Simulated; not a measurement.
# Y2SiSe: from a guess to a relaxed structure, part 2 of 2

The task: take a trial cell of Y2SiSe to zero force and stress.

DFT PBE, scalar-relativistic, plane waves, PAW. The steps go on from the part before.

## Step 4: Relaxation on the finer mesh

The end of the coarse run is made exact in the group found at a tolerance of 0.06 Å and reduced to its primitive cell.

input.yaml reads:

```yaml
crystal:
  lattice:
    - [3.8378847158, 0.0, 0.0]
    - [0.0, 4.3028558587, 0.0]
    - [0.0, 0.0, 7.7294372864]
  atoms:
    - { symbol: "Y", position: [0.5, 0.0, 0.2625770311] }
    - { symbol: "Y", position: [0.5, 0.0, 0.7374229689] }
    - { symbol: Si, position: [0.5, 0.5, 0.5] }
    - { symbol: Se, position: [0.0, 0.0, 0.0] }
basis:
  ecutwfc: 420
kpoints:
  mp_grid: { grid: [12, 12, 6] }
hamiltonian:
  xc: pbe
scf:
  occupations: { method: gaussian, width: 0.1 }
output:
  forces: true
  stress: true
  eigenvalues: true
  write_density: true
  write_potential: true
  elf: true
  volumetric_format: npy
relax:
  adjacent_minimum: "off"
  f_tol: 0.01
  max_steps: 80
  cell: { stress_tol: 0.05 }
```

Command:

```
> dft run input.yaml --threads 1 --pin off --max-ram 2560MiB --backend cpu --events-out ev --progress --plain --runs-dir out
```

Standard output:

```text
Warning: RAYON_NUM_THREADS=1 ignored (pool sized by the plan → 1); use --threads N
Engine: dft, x86_64-unknown-linux-gnu
Pseudopotentials: kind: paw
Pseudopotential: Y, paw, valence charge 11, recommended cutoff 420 eV (normal), Y.paw
Pseudopotential: Si, paw, valence charge 4, recommended cutoff 420 eV (normal), Si.paw
Pseudopotential: Se, paw, valence charge 16, recommended cutoff 420 eV (normal), Se.paw
Functional definition: PBE
  parameter kappa = 0.804
  parameter beta = 0.06672455060314922
  exchange = pbe_x(kappa = kappa, mu = beta*pi^2/3)
  correlation = pbe_c(beta = beta)
Crystal: 4 atoms, lattice volume = 127.643 Å³
Basis set: ecut = 420 eV, 2515 PW (Γ), exchange–correlation on 54×60×108 points (8 copies of the dense FFT grid, shifted against one another)
Bands: 26, of which v1, the nominal top of the filled ones, is band 21 counted from 1 (20 counted from 0)
Symmetry: 8 space group operations
Space group: Pmmm (ITA 47), of the structure as read, at distance tolerance 5.0e-5 Å
k-points: 196 of 864
Non-local potential: Y, projectors of the file, l = 0: 3, l = 1: 2, l = 2: 2, l = 3: 1
Non-local potential: Si, projectors of the file, l = 0: 2, l = 1: 2, l = 2: 2
Non-local potential: Se, projectors of the file, l = 0: 2, l = 1: 2, l = 2: 3, l = 3: 1
PAW form: soft (Blöchl's): semilocal exchange-correlation on the pseudo side does not see the compensation charge
PAW one-centre angular grid: Y, 590 points (default); XC on 64 Gauss nodes
PAW one-centre angular grid: Si, 110 points (default); XC on 64 Gauss nodes
PAW one-centre angular grid: Se, 590 points (default); XC on 64 Gauss nodes
Initial density: superposition of atomic densities (neutral atoms: chi_scale 0, normalization atom), corrected by the library's trained network
Initial wavefunctions: pseudopotential atomic-orbital guess
Functional: x = pbe(κ = 0.804, μ = 0.2195149727645171), c = pbe(β = 0.06672455060314922)
SCF iter   1: F=—  HF=-13805.203624 eV  |F-HF|=—  |Δ(HF+E_count)|=         —  Δρ=4.89e-3  dr2=7.74e-2  ethr=1.77e-3  ⟨swp⟩=5.8  Hψ=22375  notcnv=0
preconditioner: auto → LDOS  [metal: Δε(μ)=0.010 eV  Ē_g=4.669 eV  σ=0.100 eV  W_gap=0.06  n_scr=24 (ndim 8)  ℏωp=12.3 eV  f_vac=0.012  D(μ)=1.11/eV (n_scr^D=2)  β→1.0]
SCF iter   2: F=—  HF=-13805.206868 eV  |F-HF|=—  |Δ(HF+E_count)|=   3.24e-3  Δρ=4.09e-3  dr2=8.93e-2  ethr=1.84e-4  ⟨swp⟩=2.6  Hψ=9090  notcnv=0  defer=96
SCF iter   3: F=—  HF=-13805.188265 eV  |F-HF|=—  |Δ(HF+E_count)|=   1.86e-2  Δρ=8.04e-4  dr2=1.51e-3  ethr=1.84e-4  ⟨swp⟩=2.0  Hψ=6722  notcnv=0  defer=96
SCF iter   4: F=—  HF=-13805.188520 eV  |F-HF|=—  |Δ(HF+E_count)|=   2.55e-4  Δρ=3.26e-4  dr2=2.55e-4  ethr=3.59e-6  ⟨swp⟩=2.5  Hψ=10490  notcnv=0  defer=3
SCF iter   5: F=—  HF=-13805.188476 eV  |F-HF|=—  |Δ(HF+E_count)|=   4.39e-5  Δρ=1.11e-4  dr2=2.32e-5  ethr=6.07e-7  ⟨swp⟩=2.0  Hψ=9109  notcnv=0  defer=3
SCF iter   6: F=—  HF=-13805.188428 eV  |F-HF|=—  |Δ(HF+E_count)|=   4.80e-5  Δρ=3.37e-5  dr2=1.37e-6  ethr=5.52e-8  ⟨swp⟩=2.0  Hψ=9112  notcnv=0  defer=3
SCF iter   7: F=-13805.188429 eV  HF=-13805.188429 eV  |F-HF|=9.16e-8  |Δ(HF+E_count)|=   5.03e-7  Δρ=9.48e-6  dr2=9.52e-8  ethr=2.38e-10  ⟨swp⟩=9.1  Hψ=36575  notcnv=0
SCF 1 converged in 7 iterations: F = -13805.188429 eV  dr2 = 9.52e-8
relax step   1: F+E_penalty+E_count = -13805.18842899 eV  Δ(F+E_penalty+E_count) = +0.000e0 eV  max|allowed force component| = 7.134e-2 eV/Å  Δτ_max = 0.0000 Å  P = +0.167 GPa  Ω = 127.643 Å³  (7 SCF iters, dr2 threshold 1.00e-7 eV, accepted)
Crystal: 4 atoms, lattice volume = 128.324 Å³
Basis set: ecut = 420 eV, 2527 PW (Γ), exchange–correlation on 54×60×108 points (8 copies of the dense FFT grid, shifted against one another)
Initial density: handed on by an earlier stage of this run
Initial wavefunctions: those handed on with the density
iter 1 solved again at ethr=1.82e-5 eV; its pass at ethr=3.10e-3 eV (dr2=7.66e-3 eV) is discarded
SCF iter   1: F=—  HF=-13805.189820 eV  |F-HF|=—  |Δ(HF+E_count)|=         —  Δρ=1.28e-3  dr2=8.13e-3  ethr=1.82e-5  ⟨swp⟩=2.8  Hψ=27486  notcnv=0
preconditioner: auto → LDOS  [metal: Δε(μ)=0.003 eV  Ē_g=4.643 eV  σ=0.100 eV  W_gap=0.02  n_scr=24 (ndim 8)  ℏωp=12.3 eV  f_vac=0.019  D(μ)=1.18/eV (n_scr^D=2)  β→1.0]
SCF iter   2: F=—  HF=-13805.189346 eV  |F-HF|=—  |Δ(HF+E_count)|=   4.74e-4  Δρ=1.11e-3  dr2=6.23e-3  ethr=1.82e-5  ⟨swp⟩=2.0  Hψ=7826  notcnv=0
SCF iter   3: F=—  HF=-13805.188017 eV  |F-HF|=—  |Δ(HF+E_count)|=   1.33e-3  Δρ=1.46e-4  dr2=7.04e-5  ethr=1.48e-5  ⟨swp⟩=2.0  Hψ=6473  notcnv=0
SCF iter   4: F=—  HF=-13805.187951 eV  |F-HF|=—  |Δ(HF+E_count)|=   6.54e-5  Δρ=5.01e-5  dr2=5.63e-6  ethr=1.68e-7  ⟨swp⟩=2.0  Hψ=10059  notcnv=0
SCF iter   5: F=—  HF=-13805.187950 eV  |F-HF|=—  |Δ(HF+E_count)|=   1.35e-6  Δρ=1.95e-5  dr2=4.28e-7  ethr=1.34e-8  ⟨swp⟩=2.0  Hψ=9167  notcnv=0
SCF iter   6: F=-13805.187950 eV  HF=-13805.187950 eV  |F-HF|=5.45e-9  |Δ(HF+E_count)|=   3.16e-7  Δρ=5.17e-6  dr2=3.14e-8  ethr=9.52e-10  ⟨swp⟩=9.7  Hψ=34282  notcnv=0
SCF 2 converged in 6 iterations: F = -13805.187950 eV  dr2 = 3.14e-8
relax step   2: F+E_penalty+E_count = -13805.18795040 eV  Δ(F+E_penalty+E_count) = +4.786e-4 eV  max|allowed force component| = 1.382e-1 eV/Å  Δτ_max = 0.0126 Å  P = -0.203 GPa  Ω = 128.324 Å³  energy of the carried Pulay correction = -2.684e-5 eV  (6 SCF iters, dr2 threshold 4.00e-7 eV, rejected (line search))
Crystal: 4 atoms, lattice volume = 127.873 Å³
Basis set: ecut = 420 eV, 2519 PW (Γ), exchange–correlation on 54×60×108 points (8 copies of the dense FFT grid, shifted against one another)
iter 1 solved again at ethr=8.57e-6 eV; its pass at ethr=3.10e-3 eV (dr2=3.60e-3 eV) is discarded
SCF iter   1: F=—  HF=-13805.190391 eV  |F-HF|=—  |Δ(HF+E_count)|=         —  Δρ=8.98e-4  dr2=3.80e-3  ethr=8.57e-6  ⟨swp⟩=2.0  Hψ=26184  notcnv=0
preconditioner: auto → LDOS  [metal: Δε(μ)=0.010 eV  Ē_g=4.648 eV  σ=0.100 eV  W_gap=0.06  n_scr=24 (ndim 8)  ℏωp=12.3 eV  f_vac=0.019  D(μ)=1.30/eV (n_scr^D=2)  β→1.0]
SCF iter   2: F=—  HF=-13805.190168 eV  |F-HF|=—  |Δ(HF+E_count)|=   2.23e-4  Δρ=7.76e-4  dr2=2.92e-3  ethr=8.57e-6  ⟨swp⟩=2.0  Hψ=7857  notcnv=0
SCF iter   3: F=—  HF=-13805.189550 eV  |F-HF|=—  |Δ(HF+E_count)|=   6.18e-4  Δρ=8.77e-5  dr2=2.60e-5  ethr=6.95e-6  ⟨swp⟩=2.0  Hψ=6483  notcnv=0
SCF iter   4: F=—  HF=-13805.189496 eV  |F-HF|=—  |Δ(HF+E_count)|=   5.37e-5  Δρ=3.14e-5  dr2=2.23e-6  ethr=6.18e-8  ⟨swp⟩=2.0  Hψ=9228  notcnv=0
SCF iter   5: F=—  HF=-13805.189496 eV  |F-HF|=—  |Δ(HF+E_count)|=   8.58e-7  Δρ=1.26e-5  dr2=1.89e-7  ethr=5.30e-9  ⟨swp⟩=2.0  Hψ=9217  notcnv=0
SCF iter   6: F=—  HF=-13805.189496 eV  |F-HF|=—  |Δ(HF+E_count)|=   1.11e-7  Δρ=3.41e-6  dr2=1.32e-8  ethr=4.49e-10  ⟨swp⟩=2.0  Hψ=6531  notcnv=0
SCF iter   7: F=—  HF=-13805.189496 eV  |F-HF|=—  |Δ(HF+E_count)|=   6.49e-9  Δρ=9.51e-7  dr2=7.78e-10  ethr=3.14e-11  ⟨swp⟩=2.1  Hψ=7719  notcnv=0
SCF iter   8: F=-13805.189496 eV  HF=-13805.189496 eV  |F-HF|=3.27e-11  |Δ(HF+E_count)|=  8.40e-10  Δρ=1.72e-7  dr2=3.10e-11  ethr=1.00e-12  ⟨swp⟩=4.2  Hψ=24283  notcnv=0
SCF 3 converged in 8 iterations: F = -13805.189496 eV  dr2 = 3.10e-11
relax step   3: F+E_penalty+E_count = -13805.18949566 eV  Δ(F+E_penalty+E_count) = -1.067e-3 eV  max|allowed force component| = 1.057e-2 eV/Å  Δτ_max = 0.0029 Å  P = +0.047 GPa  Ω = 127.873 Å³  energy of the carried Pulay correction = -9.079e-6 eV  (8 SCF iters, accepted)
Crystal: 4 atoms, lattice volume = 127.920 Å³
Basis set: ecut = 420 eV, 2511 PW (Γ), exchange–correlation on 54×60×108 points (8 copies of the dense FFT grid, shifted against one another)
iter 1 solved again at ethr=5.67e-7 eV; its pass at ethr=3.10e-3 eV (dr2=2.38e-4 eV) is discarded
SCF iter   1: F=—  HF=-13805.189910 eV  |F-HF|=—  |Δ(HF+E_count)|=         —  Δρ=4.15e-4  dr2=3.40e-4  ethr=5.67e-7  ⟨swp⟩=2.9  Hψ=28288  notcnv=0
preconditioner: auto → LDOS  [metal: Δε(μ)=0.007 eV  Ē_g=4.646 eV  σ=0.100 eV  W_gap=0.04  n_scr=24 (ndim 8)  ℏωp=12.3 eV  f_vac=0.020  D(μ)=1.22/eV (n_scr^D=2)  β→1.0]
SCF iter   2: F=—  HF=-13805.189840 eV  |F-HF|=—  |Δ(HF+E_count)|=   7.00e-5  Δρ=1.69e-4  dr2=5.74e-5  ethr=5.67e-7  ⟨swp⟩=2.0  Hψ=8240  notcnv=0
SCF iter   3: F=—  HF=-13805.189778 eV  |F-HF|=—  |Δ(HF+E_count)|=   6.22e-5  Δρ=4.32e-5  dr2=6.60e-6  ethr=1.37e-7  ⟨swp⟩=2.0  Hψ=7777  notcnv=0
SCF iter   4: F=—  HF=-13805.189777 eV  |F-HF|=—  |Δ(HF+E_count)|=   6.48e-7  Δρ=1.56e-5  dr2=4.58e-7  ethr=1.57e-8  ⟨swp⟩=2.0  Hψ=6485  notcnv=0
SCF iter   5: F=—  HF=-13805.189777 eV  |F-HF|=—  |Δ(HF+E_count)|=   9.46e-9  Δρ=5.84e-6  dr2=7.91e-8  ethr=1.77e-10  ⟨swp⟩=9.3  Hψ=38706  notcnv=0
SCF iter   6: F=-13805.189777 eV  HF=-13805.189777 eV  |F-HF|=2.16e-9  |Δ(HF+E_count)|=   1.33e-8  Δρ=1.67e-6  dr2=3.21e-9  ethr=1.77e-10  ⟨swp⟩=8.5  Hψ=30480  notcnv=0
SCF 4 converged in 6 iterations: F = -13805.189777 eV  dr2 = 3.21e-9
relax step   4: F+E_penalty+E_count = -13805.18977708 eV  Δ(F+E_penalty+E_count) = -2.814e-4 eV  max|allowed force component| = 1.441e-2 eV/Å  Δτ_max = 0.0034 Å  P = -0.007 GPa  Ω = 127.920 Å³  energy of the carried Pulay correction = -1.092e-5 eV  (6 SCF iters, dr2 threshold 7.45e-8 eV, accepted)
Crystal: 4 atoms, lattice volume = 127.919 Å³
iter 1 solved again at ethr=3.88e-8 eV; its pass at ethr=3.10e-3 eV (dr2=1.63e-5 eV) is discarded
SCF iter   1: F=—  HF=-13805.189869 eV  |F-HF|=—  |Δ(HF+E_count)|=         —  Δρ=1.16e-4  dr2=1.82e-5  ethr=3.88e-8  ⟨swp⟩=2.6  Hψ=27650  notcnv=0
preconditioner: auto → LDOS  [metal: Δε(μ)=0.000 eV  Ē_g=4.648 eV  σ=0.100 eV  W_gap=0.00  n_scr=24 (ndim 8)  ℏωp=12.3 eV  f_vac=0.019  D(μ)=1.25/eV (n_scr^D=2)  β→1.0]
SCF iter   2: F=—  HF=-13805.189818 eV  |F-HF|=—  |Δ(HF+E_count)|=   5.14e-5  Δρ=5.17e-5  dr2=8.70e-6  ethr=3.88e-8  ⟨swp⟩=2.0  Hψ=7893  notcnv=0
SCF iter   3: F=—  HF=-13805.189817 eV  |F-HF|=—  |Δ(HF+E_count)|=   9.92e-7  Δρ=1.46e-5  dr2=5.01e-7  ethr=2.07e-8  ⟨swp⟩=2.0  Hψ=7857  notcnv=0
SCF iter   4: F=—  HF=-13805.189817 eV  |F-HF|=—  |Δ(HF+E_count)|=   5.97e-8  Δρ=3.91e-6  dr2=2.56e-8  ethr=1.19e-9  ⟨swp⟩=2.0  Hψ=9227  notcnv=0
SCF iter   5: F=-13805.189817 eV  HF=-13805.189817 eV  |F-HF|=3.57e-10  |Δ(HF+E_count)|=   1.96e-9  Δρ=1.49e-6  dr2=4.33e-9  ethr=3.09e-11  ⟨swp⟩=7.1  Hψ=28021  notcnv=0
SCF 5 converged in 5 iterations: F = -13805.189817 eV  dr2 = 4.33e-9
relax step   5: F+E_penalty+E_count = -13805.18981695 eV  Δ(F+E_penalty+E_count) = -3.987e-5 eV  max|allowed force component| = 1.771e-4 eV/Å  Δτ_max = 0.0017 Å  P = -0.000 GPa  Ω = 127.919 Å³  energy of the carried Pulay correction = -1.091e-5 eV  (5 SCF iters, dr2 threshold 1.30e-8 eV, accepted)
Initial wavefunctions: pseudopotential atomic-orbital guess (no wavefunctions were taken with the density)
iter 1 solved again at ethr=1.12e-8 eV; its pass at ethr=3.10e-3 eV (dr2=4.70e-6 eV) is discarded
SCF iter   1: F=—  HF=-13805.189552 eV  |F-HF|=—  |Δ(HF+E_count)|=         —  Δρ=9.82e-5  dr2=2.69e-7  ethr=1.12e-8  ⟨swp⟩=3.5  Hψ=38486  notcnv=0
preconditioner: auto → LDOS  [metal: Δε(μ)=0.000 eV  Ē_g=4.648 eV  σ=0.100 eV  W_gap=0.00  n_scr=24 (ndim 8)  ℏωp=12.3 eV  f_vac=0.020  D(μ)=1.25/eV (n_scr^D=2)  β→1.0]
SCF iter   2: F=—  HF=-13805.189829 eV  |F-HF|=—  |Δ(HF+E_count)|=   2.77e-4  Δρ=2.52e-6  dr2=1.43e-8  ethr=6.42e-10  ⟨swp⟩=2.0  Hψ=6663  notcnv=0
SCF iter   3: F=—  HF=-13805.189829 eV  |F-HF|=—  |Δ(HF+E_count)|=   1.69e-9  Δρ=2.23e-6  dr2=1.24e-8  ethr=3.39e-11  ⟨swp⟩=2.0  Hψ=9185  notcnv=0
SCF iter   4: F=—  HF=-13805.189829 eV  |F-HF|=—  |Δ(HF+E_count)|=   4.36e-9  Δρ=3.08e-7  dr2=2.64e-10  ethr=2.95e-11  ⟨swp⟩=2.0  Hψ=9034  notcnv=0
SCF iter   5: F=—  HF=-13805.189829 eV  |F-HF|=—  |Δ(HF+E_count)|=  1.09e-11  Δρ=1.76e-7  dr2=8.02e-11  ethr=1.00e-12  ⟨swp⟩=6.5  Hψ=24407  notcnv=0
SCF iter   6: F=-13805.189829 eV  HF=-13805.189829 eV  |F-HF|=5.46e-12  |Δ(HF+E_count)|=  1.27e-11  Δρ=2.58e-8  dr2=1.59e-12  ethr=1.00e-12  ⟨swp⟩=6.0  Hψ=21364  notcnv=0
SCF 6 converged in 6 iterations: F = -13805.189829 eV  dr2 = 1.59e-12
relax step   6: F+E_penalty+E_count = -13805.18982908 eV  Δ(F+E_penalty+E_count) = -1.214e-5 eV  max|allowed force component| = 2.014e-4 eV/Å  Δτ_max = 0.0000 Å  P = -0.000 GPa  Ω = 127.919 Å³  stress off target by 2.12e-3 GPa  SCF on the basis re-selected at this cell (its energy is not comparable with the rows above)  (6 SCF iters)
basis re-selected at this cell: Δ(F+E_penalty+E_count) = -1.214e-5 eV, ΔP = +0.000 GPa vs the last step (what re-selecting the basis moved, of the pressure what is left beyond the Pulay correction that the steps carried, after the strain that the cell walked since its last selection, with what the two solves' SCF thresholds leave and, on support functions, any second-order correction that the steps lacked; it is no measure of the basis error at this ecutwfc). This SCF's stress stands 2.12e-3 GPa from its target on what of the cell is left free (relax.cell.stress_tol is 5.00e-2 GPa) and its largest allowed force component is 2.01e-4 eV/Å (relax.f_tol is 1.00e-2 eV/Å): within both
SCF converged after 6 iterations
Free energy (F): -13805.189829 eV
Harris-Foulkes:  -13805.189829 eV  (|F-HF|=5.46e-12)
Internal energy: -13805.183591 eV  (E = F + TS)
E sigma→0 (E₀):  -13805.186710 eV
Entropy (-TS):   -0.006238 eV (-1.559 meV/atom)
Fermi energy:    7.111010 eV
--- Per-component energies (eV) ---
  E_band       = -701.556567
  E_kinetic    = 767.587841
  E_local      = -4803.160980  (includes V_loc(G=0)·N_el)
  E_nonlocal   = -470.501167
  E_hartree    = 2117.877908
  E_xc         = -505.841649
  E_vxc        = -542.642905  (∫ρ·V_xc dr)
  E_paw        = -8073.977948  (= ΣΔE_a)
  E_vpaw       = 111.405366  (= ΣTr[D̂ρ^β])
  E_aug_tail   = -0.000592  (compensation charges beyond the density's cutoff)
  E_ewald      = -2837.167005
  E_smearing   = -0.006238  (= −TS)
  E_closure    = 0.000000  (closes the sum)
  Σ components = -13805.189829   (vs F -13805.189829, Δ=0.00e0)
--- Forces (eV/Å), atoms counted from 1 ---
  atom   1  Y     -0.00000000     0.00000000    -0.00020141
  atom   2  Y      0.00000000    -0.00000000     0.00020141
  atom   3  Si     0.00000000     0.00000000     0.00000000
  atom   4  Se    -0.00000000     0.00000000     0.00000000
  max |Σ_I F_I| component: 5.42e-20 eV/Å
--- Stress (GPa, compression-positive) ---
        0.002077       0.000000       0.000000
        0.000000      -0.002122       0.000000
        0.000000       0.000000      -0.000695
  P = ⅓ Tr σ = -0.0002 GPa (-0.002 kbar)
--- Band table (eV; the first three rows and the last of 196) ---
  k-point 0: bands = ["-40.8888", "-40.8838", "-40.8783", "-40.8599", "-40.8583", "-36.0003", "-35.9898", "-16.1147", "-16.0048", "-15.9877", "-15.9836", "-15.9653", "-15.8987", "-6.3845", "-0.1000", "2.4352", "4.0712", "4.4164", "5.0284", "6.1893", "6.4297", "6.9101", "8.7069", "8.7461", "9.1884", "9.4579"]
  k-point 1: bands = ["-40.8888", "-40.8838", "-40.8783", "-40.8599", "-40.8583", "-35.9998", "-35.9903", "-16.1011", "-16.0038", "-15.9862", "-15.9846", "-15.9668", "-15.9132", "-6.3801", "-0.1286", "2.5056", "4.0818", "4.4370", "4.8979", "6.1358", "6.5353", "6.9793", "8.5336", "8.9006", "9.0174", "9.5598"]
  k-point 2: bands = ["-40.8888", "-40.8838", "-40.8783", "-40.8599", "-40.8583", "-35.9985", "-35.9916", "-16.0640", "-16.0014", "-15.9870", "-15.9822", "-15.9708", "-15.9520", "-6.3714", "-0.1833", "2.6560", "4.1035", "4.4812", "4.6552", "6.0294", "6.7472", "7.1312", "8.2530", "8.6657", "9.4251", "9.7889"]
  k-point 195: bands = ["-40.8894", "-40.8837", "-40.8783", "-40.8592", "-40.8585", "-35.9847", "-35.9807", "-16.1727", "-16.1534", "-16.0373", "-16.0197", "-15.9873", "-15.9349", "-6.0326", "1.0913", "2.4940", "3.2321", "3.6829", "5.1270", "5.3808", "6.6668", "7.3911", "7.8638", "8.4671", "9.4637", "9.7869"]
--- Relaxed structure (5 steps of the walk, 4 accepted, 1 SCFs on fresh bases) ---
  F+E_penalty+E_count = -13805.18982908 eV   max|allowed force component| = 2.014e-4 eV/Å   (the final SCF, on the basis selected at the relaxed cell)
  cell:  # Å, volume = 127.9194 Å³
    - [3.820997505596032, -2.231398123796114e-32, 4.99768217253956e-19]
    - [-1.975056785670445e-32, 4.32235478129118, -9.216933277953377e-33]
    - [1.0065250467522606e-18, -1.6556842730585378e-32, 7.745315909303017]
  atoms:
    - { symbol: Y, position: [0.49999999999999994, -6.643964741276522e-35, 0.26241536164150514] }
    - { symbol: Y, position: [0.49999999999999994, 6.783837683198167e-35, 0.7375846383584949] }
    - { symbol: Si, position: [0.49999999999999994, 0.5, 0.49999999999999994] }
    - { symbol: Se, position: [-1.10875908608153e-35, -2.0980941288241737e-36, 1.448908652612274e-70] }
```

Run time: 3.9 min. Hardware: 1 thread of Intel Xeon Platinum 8375C at 2.90GHz (Ice Lake), shared host; peak memory 0.8 GiB.

The steps of the relaxation:

```
step  energy from step 1 (eV/cell)  largest force component (eV/Å)  pressure (GPa)  volume (Å³)
   1                        0.0000                          0.0713            0.17       127.64
   2                        0.0005                          0.1382           -0.20       128.32
   3                       -0.0011                          0.0106            0.05       127.87
   4                       -0.0013                          0.0144           -0.01       127.92
   5                       -0.0014                          0.0002            0.00       127.92
   6                       -0.0014                          0.0002            0.00       127.92
```

Step 1 is the start. Step 6 repeats the geometry before it on a plane-wave basis chosen anew for that cell, so its energy need not be comparable with the rows above. Step 2 was tried and not accepted.

|  | before | after | change |
| --- | --- | --- | --- |
| a (Å) | 3.838 | 3.821 | -0.4 % |
| b (Å) | 4.303 | 4.322 | +0.5 % |
| c (Å) | 7.729 | 7.745 | +0.2 % |
| volume (Å³/atom) | 31.91 | 31.98 | +0.2 % |
| shortest distance (Å) | 2.793 | 2.789 | -0.1 % |
| space group (0.01 Å) | Pmmm | Pmmm | same |

Forces and stress were held to the start's 8 operations: a distortion of lower symmetry was not tested.

Density in a lattice plane of the grid's cell (edges 3.82 and 7.75 Å, at 0.000 of the third edge), which holds Y and Se.

Values in e/Å³, 12 rows by 6 columns:
```
 2.65  0.80  0.24  0.14  0.24  0.80
 0.30  0.26  0.67  1.75  0.67  0.26
 0.09  0.19  2.35  3.25  2.35  0.19
 0.05  0.10  1.17  2.99  1.17  0.10
 0.04  0.05  0.12  0.24  0.12  0.05
 0.03  0.04  0.08  0.11  0.08  0.04
 0.04  0.05  0.12  0.24  0.12  0.05
 0.05  0.10  1.17  2.99  1.17  0.10
 0.09  0.19  2.35  3.25  2.35  0.19
 0.30  0.26  0.67  1.75  0.67  0.26
 2.65  0.80  0.24  0.14  0.24  0.80
45.28  2.86  0.30  0.10  0.30  2.86
```
Columns run along the first of these edges and rows up along the second, over one cell in 6 and 12 even steps from the bottom left corner. Atoms in the plane (fractional): Y at (0.50, 0.26), Y at (0.50, 0.74), Se at (1.00, 1.00).

ELF in the same plane.

Values, 12 rows by 6 columns:
```
0.70 0.79 0.38 0.09 0.38 0.79
0.71 0.37 0.43 0.80 0.43 0.37
0.35 0.17 0.84 0.40 0.84 0.17
0.20 0.09 0.79 0.85 0.79 0.09
0.17 0.07 0.07 0.15 0.07 0.07
0.18 0.17 0.18 0.20 0.18 0.17
0.17 0.07 0.07 0.15 0.07 0.07
0.20 0.09 0.79 0.85 0.79 0.09
0.35 0.17 0.84 0.40 0.84 0.17
0.71 0.37 0.43 0.80 0.43 0.37
0.70 0.79 0.38 0.09 0.38 0.79
0.08 0.71 0.71 0.19 0.71 0.71
```
Columns run along the first of these edges and rows up along the second, over one cell in 6 and 12 even steps from the bottom left corner. Atoms in the plane (fractional): Y at (0.50, 0.26), Y at (0.50, 0.74), Se at (1.00, 1.00).

Both are smooth fields of the valence electrons: close to the nuclei they are not physical.

Maxima of ELF outside the ion cores: 0.89 beside Si, off the lines to its neighbours, 1.1 Å from Si; 0.80 in the shell around Se, 0.9 Å from Se.

## Step 5: Results

The summary covers parts 1 to 2. Changes of volume or cell count from the first structure of part 1.

```
                              quantity                                                                      value
symmetry at the end (tolerance 0.05 Å)                                                  space group Pmmm (No. 47)
                     conventional cell  a = 3.821 Å, b = 4.322 Å, c = 7.745 Å, α = 90.00°, β = 90.00°, γ = 90.00°
                                volume                                                              31.98 Å³/atom
              energy over the elements                                                              -0.74 eV/atom
                       gap on the mesh                                                               none (metal)
```

**Reading.** The space group Pmmm (No. 47) is kept, and the volume per atom grows by 41.4 % from the first guess. A negative formation energy is needed for stability but isn't enough; other structures and compounds were not set against it here. No finished test with a distortion of lower symmetry is shown, so the end may be a saddle point.
